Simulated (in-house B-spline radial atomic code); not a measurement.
# O⁺: starting-point dependence of G0W0 and RPA

Aim: see how far the highest quasi-particle level and the RPA correlation energy of O⁺ depend on the orbitals that they are built on.

Program: an in-house B-spline radial atomic code, version 1. Level of theory: RPA, second order, AC-SOSEX and G0W0 (contour deformation) on a scalar-relativistic mean field, all electrons; no spin-orbit coupling, Breit or QED terms, no two-electron picture change. These are calculated values, not measurements, unless marked.

**1. Starting point**

- element: oxygen (Z = 8)
- charge: +1
- electrons: 7
- configuration: [He] 2s2 2p3
- Hamiltonian: scalar-relativistic (spin-free one-electron X2C), finite nucleus
- starts: Hartree-Fock, LDA (VWN5), PBE, PBE0, r2SCAN, HSE06, B3LYP, SCAN, TPSS, BHandHLYP, CAM-B3LYP, LC-ωPBE, ωB97X, PBEsol, BLYP, r2SCAN0, exchange-only LDA

Outer shells as boxes (Hund's rule):

O+
```
[He] core
2s [↑↓]
2p [↑ ][↑ ][↑ ]
```

**2. The run with the Hartree-Fock start**

Settings, as recorded:

```ini
Z = 8
electrons = 7.0
configuration = [He] 2s2 2p3
hamiltonian = x2c
method = hf
lmax = 9
rms_radius = 2.6991
spin_polarised = True
box_radius = 23.78
intervals = 72
```

Command:

```
$ python run_gw.py task.json out
```

One command runs all members of the session, one after another, from task.json.

After this run come: The run with the LDA (VWN5) start; The run with the PBE start; The run with the PBE0 start; The run with the r2SCAN start; The run with the HSE06 start; The run with the B3LYP start; The run with the SCAN start; The run with the TPSS start; The run with the BHandHLYP start; The run with the CAM-B3LYP start; The run with the LC-ωPBE start; The run with the ωB97X start; The run with the PBEsol start; The run with the BLYP start; The run with the r2SCAN0 start; The run with the exchange-only LDA start.

Q: Predict the outcome of this session. Wanted: highest level, mean field; highest level, G0W0; RPA correlation energy; RPA+SOSEX.

The runs gave:

```
                                       quantity                                                          value
highest level, mean field (range over the runs)                                            -36.20 to -25.34 eV
      highest level, G0W0 (range over the runs)                                            -35.61 to -34.34 eV
                         RPA correlation energy                                     -0.3502 to -0.2903 hartree
                                      RPA+SOSEX                                     -0.1824 to -0.1545 hartree
          measured ionisation energy (2p shell)  35.121 eV (NIST Atomic Spectra Database, ionization energies)
            G0W0 removal energy less that value                                            -0.776 to +0.489 eV
```

**Reading.** G0W0 turns a spread of 10.9 eV among the starts into one of 1.3 eV, 12 % of it. Semilocal starts leave the level too high; G0W0 lowers it by 7.3 to 9.2 eV. The RPA energy is largest in size on BLYP and smallest on Hartree-Fock, 17 % apart; over the runs it loosely follows the gap of the start, as smaller excitation energies give more correlation. The measured ionisation energy is 35.121 eV; G0W0 misses it by +0.022 eV at best (on BHandHLYP) and -0.78 eV at worst (on BLYP). Spin-orbit coupling is left out; in a half-filled shell it acts at second order, but the ion left behind splits at first order. Read as a removal energy, the bare PBE level is off by -8.76 eV (-25 %) and the nearest bare level, Hartree-Fock's, by +1.08 eV.

**Sources of the measured values.**

From NIST Atomic Spectra Database, ionization energies: ionisation energy of O⁺ 35.1211 eV.

Timing: 17 timed runs behind this took 1.7 to 2.5 s of wall time each (median 2.1 s), on one thread (processor not recorded).
